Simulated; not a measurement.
# CaMgAsO4F (Tilasite): field gradients as cell or settings change, part 3 of 4

Aim: follow the field gradients at the nuclei of CaMgAsO4F (Tilasite) through further changes. The cell is a structure deposited in the COD. Its positions were relaxed in an earlier run. Planned: a check of grid; z stretched by +1 %, ions relaxed; atom 3 (Mg) moved by 0.05 Å; atom 3 (Mg) moved by 0.10 Å.

DFT, r2SCAN, plane-wave PAW, default files, scalar-relativistic, as far as a step names no other.

## Step 4: Atom 3 (Mg) moved by 0.05 Å

input.yaml reads:

```yaml
crystal:
  lattice:
    - [3.344, -4.472, 0.0]
    - [3.344, 4.472, 0.0]
    - [-2.7699264348, 0.0, 6.4771598357]
  atoms:
    - { symbol: Ca, position: [0.3361094009, 0.6710231308, 0.7509669013] }
    - { symbol: Ca, position: [0.6710231308, 0.3361094009, 0.2509669013] }
    - { symbol: Mg, position: [1.0125585215, 0.0033413103, 0.50142172] }
    - { symbol: Mg, position: [0.0035607631, 1.0035650941, 0.0009739929] }
    - { symbol: As, position: [0.6823536025, 0.3247774816, 0.7509770521] }
    - { symbol: As, position: [0.3247774816, 0.6823536025, 0.2509770521] }
    - { symbol: O, position: [0.7444910242, 0.6198455466, 0.9244650769] }
    - { symbol: O, position: [0.6198455466, 0.7444910242, 0.4244650769] }
    - { symbol: O, position: [0.1047087641, 0.67496005, 0.380845924] }
    - { symbol: O, position: [0.67496005, 0.1047087641, 0.880845924] }
    - { symbol: O, position: [0.9024248271, 0.3321719835, 0.6211105577] }
    - { symbol: O, position: [0.3321719835, 0.9024248271, 0.1211105577] }
    - { symbol: O, position: [0.3872794387, 0.2626127678, 0.577487235] }
    - { symbol: O, position: [0.2626127678, 0.3872794387, 0.077487235] }
    - { symbol: F, position: [0.0855699344, 0.9215461908, 0.7509732601] }
    - { symbol: F, position: [0.9215461908, 0.0855699344, 0.2509732601] }
kpoints:
  mp_grid: { grid: [4, 4, 4] }
scf:
  occupations: { method: fermi_dirac, width: 0.02 }
hamiltonian:
  xc: r2scan
  pseudopotentials: { kind: paw }
output:
  forces: true
  stress: true
  populations: true
  efg:
    quadrupole_moments_barn: { Ca: -0.0408, Mg: 0.1994, As: 0.311, O: -0.02558 }
    contact_densities: true
```

On the command line:

```sh
$ dft run input.yaml --threads 4 --pin off --max-ram 8192MiB --backend cpu --events-out ev --progress --plain --runs-dir out
```

Standard output:

```text
Warning: RAYON_NUM_THREADS=4 ignored (pool sized by the plan → 4); use --threads N
Engine: dft, aarch64-unknown-linux-gnu
Pseudopotentials: kind: paw
Pseudopotential: Ca, paw, valence charge 10, recommended cutoff 500 eV (meta_gga), Ca.paw
Pseudopotential: Mg, paw, valence charge 10, recommended cutoff 500 eV (meta_gga), Mg.paw
Pseudopotential: As, paw, valence charge 15, recommended cutoff 500 eV (meta_gga), As.paw
Pseudopotential: O, paw, valence charge 6, recommended cutoff 500 eV (meta_gga), O.paw
Pseudopotential: F, paw, valence charge 7, recommended cutoff 500 eV (meta_gga), F.paw
Functional definition: r2SCAN
  parameter k0 = 0.174
  parameter k1 = 0.065
  parameter a1 = 4.9479
  exchange = r2scan_x(k0 = k0, k1 = k1, a1 = a1)
  correlation = r2scan_c
Crystal: 16 atoms, lattice volume = 193.724 Å³
Basis set: ecut = 500 eV, 4925 PW (Γ), exchange–correlation on 180×180×216 points (64 copies of the dense FFT grid, shifted against one another)
Bands: 82, of which v1, the nominal top of the filled ones, is band 66 counted from 1 (65 counted from 0)
Symmetry: 1 space group operations
Space group: P1 (ITA 1), of the structure as read, at distance tolerance 5.8e-5 Å
k-points: 36 of 64 (time reversal used)
Non-local potential: Ca, projectors of the file, l = 0: 3, l = 1: 2, l = 2: 2
Non-local potential: Mg, projectors of the file, l = 0: 3, l = 1: 2, l = 2: 1
Non-local potential: As, projectors of the file, l = 0: 2, l = 1: 2, l = 2: 3, l = 3: 1
Non-local potential: O, projectors of the file, l = 0: 2, l = 1: 2, l = 2: 1
Non-local potential: F, projectors of the file, l = 0: 2, l = 1: 2, l = 2: 1
PAW form: soft (Blöchl's): semilocal exchange-correlation on the pseudo side does not see the compensation charge
PAW frozen core: Ca, regenerated for the run's functional (the file was generated under x = pbe(κ = 0.804, μ = 0.2195149727645171), c = pbe(β = 0.06672455060314922))
PAW frozen core: Mg, regenerated for the run's functional (the file was generated under x = pbe(κ = 0.804, μ = 0.2195149727645171), c = pbe(β = 0.06672455060314922))
PAW frozen core: As, regenerated for the run's functional (the file was generated under x = pbe(κ = 0.804, μ = 0.2195149727645171), c = pbe(β = 0.06672455060314922))
PAW frozen core: O, regenerated for the run's functional (the file was generated under x = pbe(κ = 0.804, μ = 0.2195149727645171), c = pbe(β = 0.06672455060314922))
PAW frozen core: F, regenerated for the run's functional (the file was generated under x = pbe(κ = 0.804, μ = 0.2195149727645171), c = pbe(β = 0.06672455060314922))
PAW one-centre angular grid: Ca, 302 points (default); XC on 160 Gauss nodes
PAW one-centre angular grid: Mg, 302 points (default); XC on 224 Gauss nodes
PAW one-centre angular grid: As, 590 points (default); XC on 160 Gauss nodes
PAW one-centre angular grid: O, 302 points (default); XC on 160 Gauss nodes
PAW one-centre angular grid: F, 302 points (default); XC on 160 Gauss nodes
Initial density: superposition of atomic densities (neutral atoms: chi_scale 0, normalization atom), corrected by the library's trained network
Initial wavefunctions: pseudopotential atomic-orbital guess
Functional: x = r2scan, c = r2scan; τ floored in thin density (d = 2e-4 eV/Å³)
SCF iter   1: F=—  HF=-23410.280564 eV  |F-HF|=—  |Δ(HF+E_count)|=         —  Δρ=8.13e-3  dr2=1.02e-1  dr2_τ=7.23e-1  ethr=1.77e-3  ⟨swp⟩=7.9  Hψ=14085  notcnv=0  defer=66
preconditioner: auto → Resta (q_TF=auto, 2.559 Å⁻¹)  ε∞=3.2  [insulator: Δε(μ)=5.151 eV  Ē_g=17.247 eV  σ=0.020 eV  W_gap=1.00  n_scr=52 (ndim 8)  ℏωp=25.6 eV  f_vac=0.038  D(μ)=0.00/eV (n_scr^D=0)  ε∞_Penn≈3.2]
SCF iter   2: F=—  HF=-23410.594691 eV  |F-HF|=—  |Δ(HF+E_count)|=   3.14e-1  Δρ=4.40e-3  dr2=2.24e-2  dr2_τ=1.97e-3  ethr=7.72e-5  ⟨swp⟩=3.0  Hψ=6213  notcnv=0  defer=331
SCF iter   3: F=—  HF=-23410.591361 eV  |F-HF|=—  |Δ(HF+E_count)|=   3.33e-3  Δρ=1.04e-3  dr2=1.44e-3  dr2_τ=1.58e-4  ethr=1.70e-5  ⟨swp⟩=3.0  Hψ=4534  notcnv=0  defer=331
SCF iter   4: F=—  HF=-23410.591359 eV  |F-HF|=—  |Δ(HF+E_count)|=   2.23e-6  Δρ=3.15e-4  dr2=1.17e-4  dr2_τ=1.66e-5  ethr=1.09e-6  ⟨swp⟩=2.0  Hψ=4847  notcnv=0  defer=331
SCF iter   5: F=—  HF=-23410.591366 eV  |F-HF|=—  |Δ(HF+E_count)|=   6.49e-6  Δρ=1.11e-4  dr2=1.81e-5  dr2_τ=3.27e-6  ethr=8.90e-8  ⟨swp⟩=2.0  Hψ=4636  notcnv=0  defer=331
SCF iter   6: F=—  HF=-23410.591338 eV  |F-HF|=—  |Δ(HF+E_count)|=   2.80e-5  Δρ=2.80e-5  dr2=1.41e-6  dr2_τ=1.73e-7  ethr=1.37e-8  ⟨swp⟩=2.0  Hψ=4565  notcnv=0  defer=331
SCF iter   7: F=—  HF=-23410.591338 eV  |F-HF|=—  |Δ(HF+E_count)|=   3.61e-7  Δρ=1.22e-5  dr2=2.63e-7  dr2_τ=2.32e-8  ethr=1.07e-9  ⟨swp⟩=2.0  Hψ=4709  notcnv=0  defer=331
SCF iter   8: F=-23410.591338 eV  HF=-23410.591338 eV  |F-HF|=3.27e-9  |Δ(HF+E_count)|=   2.03e-8  Δρ=3.18e-6  dr2=1.78e-8  dr2_τ=2.10e-9  ethr=7.58e-11  ⟨swp⟩=10.9  Hψ=13574  notcnv=0
SCF 1 converged in 8 iterations: F = -23410.591338 eV  dr2 = 1.78e-8
SCF converged after 8 iterations
Free energy (F): -23410.591338 eV
Harris-Foulkes:  -23410.591338 eV  (|F-HF|=3.27e-9)
Internal energy: -23410.591338 eV  (E = F + TS)
E sigma→0 (E₀):  -23410.591338 eV
Fermi energy:    7.934851 eV
--- Per-component energies (eV) ---
  E_band       = -1693.228437
  E_kinetic    = 2754.380075
  E_local      = -12350.627662  (includes V_loc(G=0)·N_el)
  E_nonlocal   = -483.872566
  E_hartree    = 5113.823289
  E_xc         = -1226.307344
  E_vxc        = -1723.216846  (∫ρ·V_xc dr)
  E_paw        = -7718.099032  (= ΣΔE_a)
  E_vpaw       = -229.054509  (= ΣTr[D̂ρ^β])
  E_aug_tail   = 0.010329  (compensation charges beyond the density's cutoff)
  E_vtau       = 111.501798  (kinetic-family band-sum trace: ∫τ·v_τ [+ j·A + Jᵃ·Aᵃ] dr)
  E_ewald      = -9496.171554
  E_core_change = -3.726873  (= ΣΔE_core)
  E_smearing   = -0.000000  (= −TS)
  E_closure    = -0.000000  (closes the sum)
  Σ components = -23410.591338   (vs F -23410.591338, Δ=0.00e0)
--- Forces (eV/Å), atoms counted from 1 ---
  atom   1  Ca    -0.01295145    -0.01136633     0.02207627
  atom   2  Ca    -0.01067990    -0.01302550     0.02162504
  atom   3  Mg    -0.20637689     0.36427383    -0.12632674
  atom   4  Mg     0.00005292     0.01233596    -0.00556554
  atom   5  As     0.10601292    -0.13129159     0.00968047
  atom   6  As     0.10061805    -0.14371089     0.00661293
  atom   7  O     -0.01841213     0.01176809    -0.01285792
  atom   8  O      0.03958195    -0.01178546     0.00681874
  atom   9  O     -0.00822901    -0.02882127     0.00026304
  atom  10  O     -0.01642434     0.02546421    -0.00420489
  atom  11  O     -0.00428435    -0.01325353     0.00441921
  atom  12  O     -0.01454930     0.02447441    -0.00492652
  atom  13  O      0.06934754    -0.02024540     0.01601994
  atom  14  O     -0.01843647     0.01103152    -0.01286745
  atom  15  F     -0.00200948    -0.03671128     0.03669883
  atom  16  F     -0.00322725    -0.03918101     0.04253856
  max |Σ_I F_I| component: 4.43e-5 eV/Å
--- Stress (GPa, compression-positive) ---
        0.219667      -0.004735      -0.269119
       -0.004735       0.173510       0.014240
       -0.269113       0.014240       0.258023
  P = ⅓ Tr σ = 0.2171 GPa (2.171 kbar)
--- PAW observables at the nuclei: V_zz in 10²¹ V/m², potentials from the cell's mean, atoms counted from 1 ---
  atom   1  Ca V_zz =    +4.806019   η = 0.2356   by run symmetry: allowed   C_q = -4.7413 MHz
            electrostatic potential = -2214.172674 V   contact ρ = 41202.961221 e/Å³
  atom   2  Ca V_zz =    +4.815726   η = 0.2607   by run symmetry: allowed   C_q = -4.7509 MHz
            electrostatic potential = -2214.194923 V   contact ρ = 41202.956953 e/Å³
  atom   3  Mg V_zz =    -1.350979   η = 0.5354   by run symmetry: allowed   C_q = -6.5137 MHz
            electrostatic potential = -1104.203183 V   contact ρ = 7781.364715 e/Å³
  atom   4  Mg V_zz =    -1.381187   η = 0.5187   by run symmetry: allowed   C_q = -6.6594 MHz
            electrostatic potential = -1104.199540 V   contact ρ = 7781.352399 e/Å³
  atom   5  As V_zz =    +1.371978   η = 0.9065   by run symmetry: allowed   C_q = +10.3172 MHz
            electrostatic potential = -4511.618804 V   contact ρ = 235247.918833 e/Å³
  atom   6  As V_zz =    +1.433777   η = 0.8661   by run symmetry: allowed   C_q = +10.7819 MHz
            electrostatic potential = -4511.630588 V   contact ρ = 235247.990479 e/Å³
  atom   7  O  V_zz =   +12.200075   η = 0.0224   by run symmetry: allowed   C_q = -7.5460 MHz
            electrostatic potential = -622.298240 V   contact ρ = 2152.325555 e/Å³
  atom   8  O  V_zz =   +12.304644   η = 0.0194   by run symmetry: allowed   C_q = -7.6107 MHz
            electrostatic potential = -622.342538 V   contact ρ = 2152.418741 e/Å³
  atom   9  O  V_zz =   +12.287724   η = 0.0449   by run symmetry: allowed   C_q = -7.6002 MHz
            electrostatic potential = -622.025307 V   contact ρ = 2152.092730 e/Å³
  atom  10  O  V_zz =   +12.405300   η = 0.0423   by run symmetry: allowed   C_q = -7.6729 MHz
            electrostatic potential = -622.055465 V   contact ρ = 2152.143121 e/Å³
  atom  11  O  V_zz =   +12.500182   η = 0.0355   by run symmetry: allowed   C_q = -7.7316 MHz
            electrostatic potential = -622.087642 V   contact ρ = 2152.196502 e/Å³
  atom  12  O  V_zz =   +12.382575   η = 0.0358   by run symmetry: allowed   C_q = -7.6589 MHz
            electrostatic potential = -622.055532 V   contact ρ = 2152.143355 e/Å³
  atom  13  O  V_zz =   +12.096910   η = 0.0277   by run symmetry: allowed   C_q = -7.4822 MHz
            electrostatic potential = -622.263265 V   contact ρ = 2152.231496 e/Å³
  atom  14  O  V_zz =   +12.205621   η = 0.0245   by run symmetry: allowed   C_q = -7.5494 MHz
            electrostatic potential = -622.306567 V   contact ρ = 2152.320474 e/Å³
  atom  15  F  V_zz =    -3.550454   η = 0.6151   by run symmetry: allowed
            electrostatic potential = -738.972828 V   contact ρ = 3118.669985 e/Å³
  atom  16  F  V_zz =    -3.568731   η = 0.5286   by run symmetry: allowed
            electrostatic potential = -739.009466 V   contact ρ = 3118.698435 e/Å³
--- Band table (eV; the first three rows and the last of 36) ---
  k-point 0: bands = ["-68.9397", "-68.9387", "-34.0776", "-34.0703", "-34.0692", "-34.0549", "-34.0480", "-34.0475", "-33.5303", "-33.5065", "-30.4470", "-30.4397", "-30.4355", "-30.4316", "-30.4298", "-30.4232", "-30.3273", "-30.3170", "-30.3124", "-30.3023", "-17.4577", "-17.3234", "-14.5847", "-14.3925", "-14.0229", "-13.9275", "-13.7551", "-13.6755", "-13.6692", "-13.4877", "-12.1033", "-12.0146", "-11.9813", "-11.9187", "-11.8912", "-11.8166", "-2.6001", "-2.3685", "0.1473", "0.6603", "0.7266", "1.1568", "1.6240", "1.6395", "1.8609", "1.9358", "2.0606", "2.4359", "2.5079", "2.8833", "3.0632", "3.6341", "3.7125", "3.8013", "3.8746", "4.0040", "4.1400", "4.5053", "4.7749", "4.7908", "4.8290", "4.8531", "4.9418", "5.2490", "5.2598", "5.3691", "10.4912", "12.0587", "12.8155", "13.6248", "13.6969", "13.7904", "14.0512", "14.1286", "14.6738", "14.7644", "14.9069", "15.0338", "15.2334", "15.3486", "15.5270", "15.5959"]
  k-point 1: bands = ["-68.9396", "-68.9387", "-34.0744", "-34.0702", "-34.0693", "-34.0582", "-34.0481", "-34.0476", "-33.5301", "-33.5066", "-30.4470", "-30.4397", "-30.4355", "-30.4316", "-30.4298", "-30.4232", "-30.3273", "-30.3170", "-30.3125", "-30.3023", "-17.4413", "-17.3394", "-14.5948", "-14.4739", "-13.9660", "-13.8960", "-13.7492", "-13.7459", "-13.5669", "-13.4764", "-12.1071", "-12.0384", "-11.9835", "-11.9211", "-11.8995", "-11.8249", "-2.6063", "-2.4497", "0.3165", "0.6848", "0.9012", "1.1605", "1.5740", "1.6365", "1.6563", "1.7987", "2.0936", "2.4861", "2.5961", "2.8269", "3.2144", "3.6652", "3.6757", "3.8899", "3.9223", "3.9879", "4.0703", "4.4536", "4.6425", "4.7294", "4.8200", "4.8356", "4.9760", "5.2220", "5.2279", "5.3269", "10.8871", "12.0063", "12.9234", "13.4980", "13.6093", "13.8215", "14.0304", "14.1997", "14.3643", "14.6891", "15.0596", "15.0974", "15.3202", "15.4041", "15.4884", "15.5392"]
  k-point 2: bands = ["-68.9396", "-68.9387", "-34.0703", "-34.0694", "-34.0666", "-34.0657", "-34.0481", "-34.0476", "-33.5299", "-33.5068", "-30.4470", "-30.4397", "-30.4355", "-30.4316", "-30.4298", "-30.4232", "-30.3273", "-30.3170", "-30.3125", "-30.3023", "-17.4164", "-17.3638", "-14.5749", "-14.5684", "-13.9026", "-13.8936", "-13.7589", "-13.7555", "-13.4842", "-13.4830", "-12.1074", "-12.0757", "-11.9653", "-11.9494", "-11.8903", "-11.8374", "-2.5747", "-2.5638", "0.6109", "0.6181", "1.1923", "1.2033", "1.3443", "1.3595", "1.6814", "1.7187", "2.3052", "2.3087", "2.7385", "2.7551", "3.5476", "3.5531", "3.7697", "3.7912", "3.9927", "4.0072", "4.0901", "4.0920", "4.6223", "4.6680", "4.7987", "4.8257", "5.1199", "5.1314", "5.2335", "5.2679", "11.6162", "11.6173", "13.2040", "13.2175", "13.6491", "13.6724", "14.0316", "14.0465", "14.4999", "14.5071", "15.1097", "15.1228", "15.3161", "15.3173", "15.6155", "15.6171"]
  k-point 35: bands = ["-68.9396", "-68.9387", "-34.0704", "-34.0695", "-34.0666", "-34.0657", "-34.0481", "-34.0476", "-33.5298", "-33.5066", "-30.4470", "-30.4396", "-30.4355", "-30.4316", "-30.4298", "-30.4231", "-30.3273", "-30.3170", "-30.3125", "-30.3023", "-17.4225", "-17.3697", "-14.5791", "-14.5708", "-13.9023", "-13.8912", "-13.7397", "-13.7285", "-13.3764", "-13.3717", "-12.2370", "-12.2311", "-12.0925", "-12.0624", "-11.8211", "-11.7726", "-2.0361", "-2.0241", "0.5916", "0.5961", "1.1139", "1.1268", "1.4154", "1.4572", "1.7091", "1.7463", "2.0421", "2.0537", "2.7705", "2.7905", "3.4595", "3.4919", "3.6943", "3.7164", "3.8272", "3.8506", "4.2969", "4.3147", "4.4734", "4.4880", "4.5461", "4.5776", "4.9199", "4.9368", "4.9985", "5.0477", "12.3893", "12.3924", "13.3099", "13.3124", "13.4928", "13.5105", "14.1929", "14.1949", "14.3100", "14.3218", "15.2384", "15.2405", "15.4717", "15.4740", "15.7472", "15.7549"]
--- Löwdin populations: 16 sites ---
  site symbol       q [e]
     0     Ca      8.2688
     1     Ca      8.2688
     2     Mg      8.3618
     3     Mg      8.3619
     4     As     13.0642
     5     As     13.0661
     6      O      6.9937
     7      O      6.9894
     8      O      6.9978
     9      O      6.9944
    10      O      6.9915
    11      O      6.9948
    12      O      6.9984
    13      O      6.9940
    14      F      7.7907
    15      F      7.7905
  spilling = 0.008131 (of n_electrons = 132.000000)
```

It took 42 s on 4 threads of Arm Neoverse V1, shared host; peak memory 1.3 GiB.

At the end: gap on the mesh 5.12 eV, largest force 0.437 eV/Å, pressure 0.2 GPa.

Against step 1 (V_zz in 10²¹ V/m²; 11 of 15 rows, with the four largest changes of size):

```tsv
site	atoms	V_zz, r2SCAN relaxed	V_zz, moved	η, r2SCAN relaxed	η, moved
Ca	1	4.81	4.81	0.25	0.24
Ca	2	4.81	4.82	0.25	0.26
Mg	3	-1.38	-1.35	0.52	0.54
Mg	4	-1.38	-1.38	0.52	0.52
As	5	1.38	1.37	0.88	0.91
As	6	1.38	1.43	0.88	0.87
O7	7, 14	12.20	12.20	0.02	0.02
O7	8	12.20	12.30	0.02	0.02
O7	13	12.20	12.10	0.02	0.03
O9	9	12.39	12.29	0.04	0.04
O9	11	12.39	12.50	0.04	0.04
```

The sizes of the gradients above 0.15 moved by 0.3 % in the median, 4 % at the site that moves most (small gradients counted from 0.15; As, 1.38 to 1.43).

[end of part 3 of 4]
